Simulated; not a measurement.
# GeH3Se radical: single points with varied inputs

Aim: run GeH3Se radical under a spread of inputs, and see what each costs and gives.

Computed with an electronic-structure code, Gaussian basis. Level: the settings change from run to run.

## 1. The geometry

The geometry comes from an earlier relaxation with PBE0-D4 in a triple-zeta def2 set; it is a stationary point.

SMILES `[GeH2][SeH]`, 5 atoms, charge 0, spin multiplicity 2.

Atoms are counted from 1 here; the program's logs count them from 0.

Bond lengths: Ge1–Se2 2.351 Å, Ge1–H3 1.550 Å, Ge1–H4 1.547 Å, Se2–H5 1.469 Å. Angles: Se2–Ge1–H3 109.3°, Se2–Ge1–H4 104.7°, H3–Ge1–H4 110.3°, Ge1–Se2–H5 92.9°.

## 2. r2SCAN50/def2-mTZVP

Set apart from the defaults: atoms shaken by 0.03 Å, D4 dispersion.

Contents of in.yaml:

```yaml
crystal:
  periodic: [false, false, false]
  atoms:
    - {symbol: Ge, position_ang: [-0.721388, -0.400768, 0.224255]}
    - {symbol: Se, position_ang: [0.643312, 1.460431, -0.218492]}
    - {symbol: H, position_ang: [0.217720, -1.680304, 0.187756]}
    - {symbol: H, position_ang: [-1.785137, -0.382096, -0.793079]}
    - {symbol: H, position_ang: [1.756980, 1.028240, 0.566656]}
basis:
  gaussian: {orbitals: def2-mTZVP}
magnetization: {spin_polarized: true, initial_magnetization: 1}
hamiltonian: {xc: {name: r2SCAN50}, dispersion: d4}
output: {forces: true}
```

Started as:

```bash
dft run in.yaml --threads 2 --pin off --events-out ev --progress --plain --max-ram 32768MiB --backend cpu
```

What it wrote:

```text
Functional definition: r2SCAN50
  name "r2SCAN50"
  cite "Bursch, Neugebauer, Ehlert & Grimme, J. Chem. Phys. 156, 134105 (2022) doi:10.1063/5.0086040"
  cite "Furness, Kaplan, Ning, Perdew & Sun, J. Phys. Chem. Lett. 11, 8208 (2020) doi:10.1021/acs.jpclett.0c02405"
  cite "Furness, Kaplan, Ning, Perdew & Sun, J. Phys. Chem. Lett. 11, 9248 (2020) doi:10.1021/acs.jpclett.0c03077"
  parent r2scan
  parameter a = 0.5
  parameter k0 = 0.174
  parameter k1 = 0.065
  parameter a1 = 4.9479
  exchange = (1 - a)*r2scan_x(k0 = k0, k1 = k1, a1 = a1) + a*exact_x
  correlation = r2scan_c
775 factors; integrals over basis functions are off by at most 6.3e-4 eV
mean field evaluation 1: about -121913.6298 eV, gradient 7.4e0 eV
mean field evaluation 2: about -121913.8780 eV, gradient 5.6e0 eV
mean field evaluation 4: about -121913.9838 eV, gradient 3.4e-1 eV
mean field evaluation 8: about -121913.9996 eV, gradient 3.2e-2 eV
mean field evaluation 16: about -121913.9996 eV, gradient 1.6e-4 eV
mean field -121913.99961925 eV, -4480.2568497305 hartree, gradient 6.0e-5 eV, S^2 0.754723; 0 other end points of the search recorded, 0 dependent functions left out
the calculation of the forces begins
reference -121913.99962577 eV, -4480.2568499703 hartree; 35, 34 occupied and 46, 47 virtual orbitals, 775 factors
Total energy: -121914.02680342 eV, -4480.2578487301 hartree
Atom 0 at    -0.721388    -0.400768     0.224255 Å, force     1.659578    -0.417730     1.023395 eV/Å
Atom 1 at     0.643312     1.460431    -0.218492 Å, force    -0.777015     0.231488    -0.506169 eV/Å
Atom 2 at     0.217720    -1.680304     0.187756 Å, force    -0.634841     0.594377    -0.092062 eV/Å
Atom 3 at    -1.785137    -0.382096    -0.793079 Å, force    -0.765046    -0.064512    -0.890307 eV/Å
Atom 4 at     1.756980     1.028240     0.566656 Å, force     0.517324    -0.343624     0.465143 eV/Å
Dipole moment:    -0.032327    -0.207687     0.105811 e Å
```

Wall time 6 s (2 threads, shared host).

Largest force 1.994 eV/Å, dipole 1.13 D, ⟨S²⟩ 0.755.

## 3. wB97/ANO-RCC-VTZP

Set apart from the defaults: restricted open-shell orbitals, density fitting with def2-universal-jkfit.

Contents of in.yaml:

```yaml
crystal:
  periodic: [false, false, false]
  atoms:
    - {symbol: Ge, position_ang: [-0.689492, -0.410779, 0.276227]}
    - {symbol: Se, position_ang: [0.635197, 1.451955, -0.274943]}
    - {symbol: H, position_ang: [0.167148, -1.698097, 0.171894]}
    - {symbol: H, position_ang: [-1.809085, -0.424334, -0.790830]}
    - {symbol: H, position_ang: [1.746332, 1.007556, 0.576252]}
basis:
  gaussian: {orbitals: ANO-RCC-VTZP, fitting: {mean_field: def2-universal-jkfit}}
magnetization: {spin_polarized: false, initial_magnetization: 1}
hamiltonian: {xc: {name: wB97}}
output: {forces: true}
```

Same command.

What it wrote:

```text
Functional definition: wB97
  name "wB97"
  cite "Chai & Head-Gordon, J. Chem. Phys. 128, 084106 (2008) doi:10.1063/1.2834918"
  cite "Becke, J. Chem. Phys. 107, 8554 (1997) doi:10.1063/1.475007"
  parameter omega = 0.4/bohr
  parameter cx1 = 1.13116
  parameter cx2 = -2.74915
  parameter cx3 = 12.0900
  parameter cx4 = -5.71642
  parameter css1 = -2.55352
  parameter css2 = 11.8926
  parameter css3 = -26.9452
  parameter css4 = 17.0927
  parameter cos1 = 3.99051
  parameter cos2 = -17.0066
  parameter cos3 = 1.07292
  parameter cos4 = 8.88211
  # The coefficients of nought are those of the uniform gas.
  exchange = spin_sum(e_x_unif_sr(omega)*poly(b97_u_x, 1, cx1, cx2, cx3, cx4)) + exact_x_lr(omega)
  correlation = spin_sum(e_c_pw_same_spin*poly(b97_u_same, 1, css1, css2, css3, css4))
      + integral(e_c_pw_opposite_spin*poly(b97_u_opposite, 1, cos1, cos2, cos3, cos4))
586 factors; integrals over basis functions are off by at most 6.2e-1 eV
586 factors; integrals over basis functions are off by at most 7.1e-3 eV
mean field evaluation 1: about -123291.4714 eV, gradient 1.5e1 eV
mean field evaluation 2: about -123291.4780 eV, gradient 1.5e1 eV
mean field evaluation 4: about -123291.9998 eV, gradient 2.8e0 eV
mean field evaluation 8: about -123292.0228 eV, gradient 1.4e-1 eV
mean field evaluation 16: about -123292.0230 eV, gradient 1.0e-4 eV
mean field -123292.02298759 eV, -4530.8982744591 hartree, gradient 3.5e-5 eV, S^2 0.750000; 0 other end points of the search recorded, 0 dependent functions left out
the calculation of the forces begins
reference -123292.02297446 eV, -4530.8982739767 hartree; 35, 34 occupied and 93, 94 virtual orbitals, 586 factors
Total energy: -123292.02297446 eV, -4530.8982739767 hartree
Relativity: scalar
Atom 0 at    -0.689492    -0.410779     0.276227 Å, force     0.108884    -0.023798    -0.288784 eV/Å
Atom 1 at     0.635197     1.451955    -0.274943 Å, force     0.053158    -0.255870     0.208823 eV/Å
Atom 2 at     0.167148    -1.698097     0.171894 Å, force    -0.161576     0.224583     0.024542 eV/Å
Atom 3 at    -1.809085    -0.424334    -0.790830 Å, force     0.179548    -0.017339     0.194262 eV/Å
Atom 4 at     1.746332     1.007556     0.576252 Å, force    -0.180014     0.072424    -0.138843 eV/Å
Dipole moment:     0.002321    -0.147228     0.084737 e Å
```

Wall time 15 s (2 threads, shared host); peak memory 0.44 GiB.

Largest force 0.335 eV/Å, dipole 0.82 D.

## 4. CAM-B3LYP/ANO-RCC-VTZP

Set apart from the defaults: atoms shaken by 0.08 Å.

Contents of in.yaml:

```yaml
crystal:
  periodic: [false, false, false]
  atoms:
    - {symbol: Ge, position_ang: [-0.742815, -0.402057, 0.319859]}
    - {symbol: Se, position_ang: [0.658810, 1.475483, -0.248418]}
    - {symbol: H, position_ang: [0.244690, -1.729824, 0.097871]}
    - {symbol: H, position_ang: [-1.793806, -0.385805, -0.759960]}
    - {symbol: H, position_ang: [1.839959, 0.843629, 0.654184]}
basis:
  gaussian: {orbitals: ANO-RCC-VTZP}
magnetization: {spin_polarized: true, initial_magnetization: 1}
hamiltonian: {xc: {name: CAM-B3LYP}}
```

Launched as before.

What it wrote:

```text
Functional definition: CAM-B3LYP
  name "CAM-B3LYP"
  cite "Yanai, Tew & Handy, Chem. Phys. Lett. 393, 51 (2004) doi:10.1016/j.cplett.2004.06.011"
  cite "Iikura, Tsuneda, Yanai & Hirao, J. Chem. Phys. 115, 3540 (2001) doi:10.1063/1.1383587"
  cite "Becke, Phys. Rev. A 38, 3098 (1988) doi:10.1103/PhysRevA.38.3098"
  cite "Lee, Yang & Parr, Phys. Rev. B 37, 785 (1988) doi:10.1103/PhysRevB.37.785"
  cite "Vosko, Wilk & Nusair, Can. J. Phys. 58, 1200 (1980) doi:10.1139/p80-159"
  parameter alpha = 0.19
  parameter beta = 0.46
  parameter omega = 0.33/bohr
  parameter ac = 0.81
  # Exact exchange under (alpha + beta erf(omega r))/r, Becke's under what is left of 1/r.
  exchange = (1 - alpha - beta)*b88_x + beta*b88_x_sr(omega) + alpha*exact_x + beta*exact_x_lr(omega)
  correlation = (1 - ac)*vwn5_c + ac*lyp_c
832 factors; integrals over basis functions are off by at most 1.0e-3 eV
251 factors; integrals over basis functions are off by at most 1.2e-4 eV
mean field evaluation 1: about -123288.2594 eV, gradient 1.0e1 eV
mean field evaluation 2: about -123288.4413 eV, gradient 1.1e1 eV
mean field evaluation 4: about -123288.6635 eV, gradient 5.3e-1 eV
mean field evaluation 8: about -123288.6869 eV, gradient 1.3e-1 eV
mean field evaluation 16: about -123288.6874 eV, gradient 1.1e-3 eV
mean field -123288.68744068 eV, -4530.7756953711 hartree, gradient 3.7e-5 eV, S^2 0.755950; 0 other end points of the search recorded, 0 dependent functions left out
reference -123288.68757039 eV, -4530.7757001378 hartree; 35, 34 occupied and 93, 94 virtual orbitals, 832 factors
Total energy: -123288.68757039 eV, -4530.7757001378 hartree
Relativity: scalar
```

It took 14 s on 2 threads, shared host; peak memory 0.47 GiB.

⟨S²⟩ 0.756.

## 5. rPW86-PBE/aug-pcseg-2

This run has multiplicity 4, rVV10 dispersion.

Contents of in.yaml:

```yaml
crystal:
  periodic: [false, false, false]
  atoms:
    - {symbol: Ge, position_ang: [-0.689492, -0.410779, 0.276227]}
    - {symbol: Se, position_ang: [0.635197, 1.451955, -0.274943]}
    - {symbol: H, position_ang: [0.167148, -1.698097, 0.171894]}
    - {symbol: H, position_ang: [-1.809085, -0.424334, -0.790830]}
    - {symbol: H, position_ang: [1.746332, 1.007556, 0.576252]}
basis:
  gaussian: {orbitals: aug-pcseg-2}
magnetization: {spin_polarized: true, initial_magnetization: 3}
hamiltonian: {xc: {name: rPW86-PBE}, dispersion: rvv10}
output: {forces: true}
```

Launched as before.

What it wrote:

```text
Functional definition: rPW86-PBE+rVV10
  name "rPW86-PBE+rVV10"
  cite "Murray, Lee & Langreth, J. Chem. Theory Comput. 5, 2754 (2009) doi:10.1021/ct900365q"
  cite "Perdew, Burke & Ernzerhof, Phys. Rev. Lett. 77, 3865 (1996) doi:10.1103/PhysRevLett.77.3865"
  cite "Vydrov & Van Voorhis, J. Chem. Phys. 133, 244103 (2010) doi:10.1063/1.3521275"
  cite "Sabatini, Gorni & de Gironcoli, Phys. Rev. B 87, 041108(R) (2013) doi:10.1103/PhysRevB.87.041108"
  parent "pbe"
  exchange = rpw86_x
  correlation = pbe_c + rvv10(6.3, 0.0093)
1053 factors; their error is unknown
mean field evaluation 1: about -121949.2796 eV, gradient 1.9e1 eV
mean field evaluation 2: about -121935.7154 eV, gradient 3.7e1 eV
mean field evaluation 4: about -121951.4622 eV, gradient 2.9e0 eV
mean field evaluation 8: about -121951.5506 eV, gradient 1.4e0 eV
mean field evaluation 16: about -121951.5383 eV, gradient 3.3e-3 eV
mean field evaluation 32: about -121951.3515 eV, gradient 3.5e0 eV
mean field evaluation 64: about -121951.4824 eV, gradient 9.8e-6 eV
mean field -121951.53828687 eV, -4481.6363703209 hartree, gradient 6.9e-6 eV, S^2 3.753348; 6 other end points of the search recorded, 0 dependent functions left out
the calculation of the forces begins
reference -121951.53842410 eV, -4481.6363753642 hartree; 36, 33 occupied and 151, 154 virtual orbitals, 1053 factors
Total energy: -121951.53842410 eV, -4481.6363753642 hartree
Atom 0 at    -0.689492    -0.410779     0.276227 Å, force    -1.117755    -1.760007     0.671248 eV/Å
Atom 1 at     0.635197     1.451955    -0.274943 Å, force    -0.940879     3.715328    -2.726290 eV/Å
Atom 2 at     0.167148    -1.698097     0.171894 Å, force     0.276450    -0.577492     0.163743 eV/Å
Atom 3 at    -1.809085    -0.424334    -0.790830 Å, force    -0.221922     0.093882    -0.054051 eV/Å
Atom 4 at     1.746332     1.007556     0.576252 Å, force     2.004105    -1.471710     1.945349 eV/Å
Dipole moment:     0.025760     0.178736    -0.091456 e Å
```

Run time: 70 s. Hardware: 2 threads, shared host; peak memory 0.71 GiB.

Largest force 4.703 eV/Å, dipole 0.97 D, ⟨S²⟩ 3.753.

## 6. PBE-QIDH/def2-TZVP

This run has charge +1, multiplicity 1.

Edit in.yaml of step 5 so:

```diff
@@ -9,5 +9,5 @@
 basis:
-  gaussian: {orbitals: aug-pcseg-2}
-magnetization: {spin_polarized: true, initial_magnetization: 3}
-hamiltonian: {xc: {name: rPW86-PBE}, dispersion: rvv10}
+  gaussian: {orbitals: def2-TZVP}
+total_charge: 1
+hamiltonian: {xc: {name: PBE-QIDH}}
 output: {forces: true}
```

The command is unchanged.

What it wrote:

```text
Functional definition: PBE-QIDH
  name "PBE-QIDH"
  cite "Brémond, Sancho-García, Pérez-Jiménez & Adamo, J. Chem. Phys. 141, 031101 (2014) doi:10.1063/1.4890314"
  cite "Perdew, Burke & Ernzerhof, Phys. Rev. Lett. 77, 3865 (1996) doi:10.1103/PhysRevLett.77.3865"
  parameter a = 3^(-1/3)
  parameter c = 1/3
  exchange = (1 - a)*pbe_x + a*exact_x
  correlation = (1 - c)*pbe_c + c*(mp2_os + mp2_ss)
804 factors; integrals over basis functions are off by at most 8.5e-4 eV
mean field evaluation 1: about -121868.6204 eV, gradient 2.1e1 eV
mean field evaluation 2: about -121868.7016 eV, gradient 2.1e1 eV
mean field evaluation 4: about -121870.2456 eV, gradient 2.4e0 eV
mean field evaluation 8: about -121870.2614 eV, gradient 8.3e-2 eV
mean field evaluation 16: about -121870.2615 eV, gradient 1.9e-4 eV
mean field -121870.26153931 eV, -4478.6495049393 hartree, gradient 3.8e-6 eV, S^2 0.000000; 0 other end points of the search recorded, 0 dependent functions left out; unrestricted orbitals would lower it
18 core orbitals not correlated: weight in the atoms' cores, before any rotation towards them, 1.000 or more for the frozen orbitals, at most 0.000 for the correlated occupied ones
reference -121870.26154924 eV, -4478.6495053044 hartree; 16, 16 occupied and 80, 80 virtual orbitals, 804 factors
second order -15.49510495 eV of doubles, -0.00000000 eV of singles
the calculation of the forces begins
Total energy: -121875.42658422 eV, -4478.8393168391 hartree
Atom 0 at    -0.689492    -0.410779     0.276227 Å, force     1.584093     0.710825    -2.775018 eV/Å
Atom 1 at     0.635197     1.451955    -0.274943 Å, force    -1.028970    -1.054982     1.027386 eV/Å
Atom 2 at     0.167148    -1.698097     0.171894 Å, force    -0.307779     0.224644     1.022202 eV/Å
Atom 3 at    -1.809085    -0.424334    -0.790830 Å, force    -0.289273     0.152760     0.867169 eV/Å
Atom 4 at     1.746332     1.007556     0.576252 Å, force     0.041929    -0.033247    -0.141739 eV/Å
Dipole moment:    -0.157416    -0.454134     0.260631 e Å
```

Run time: 8.5 s. Hardware: 2 threads, shared host.

Largest force 3.273 eV/Å.

[end of part 1 of 2]
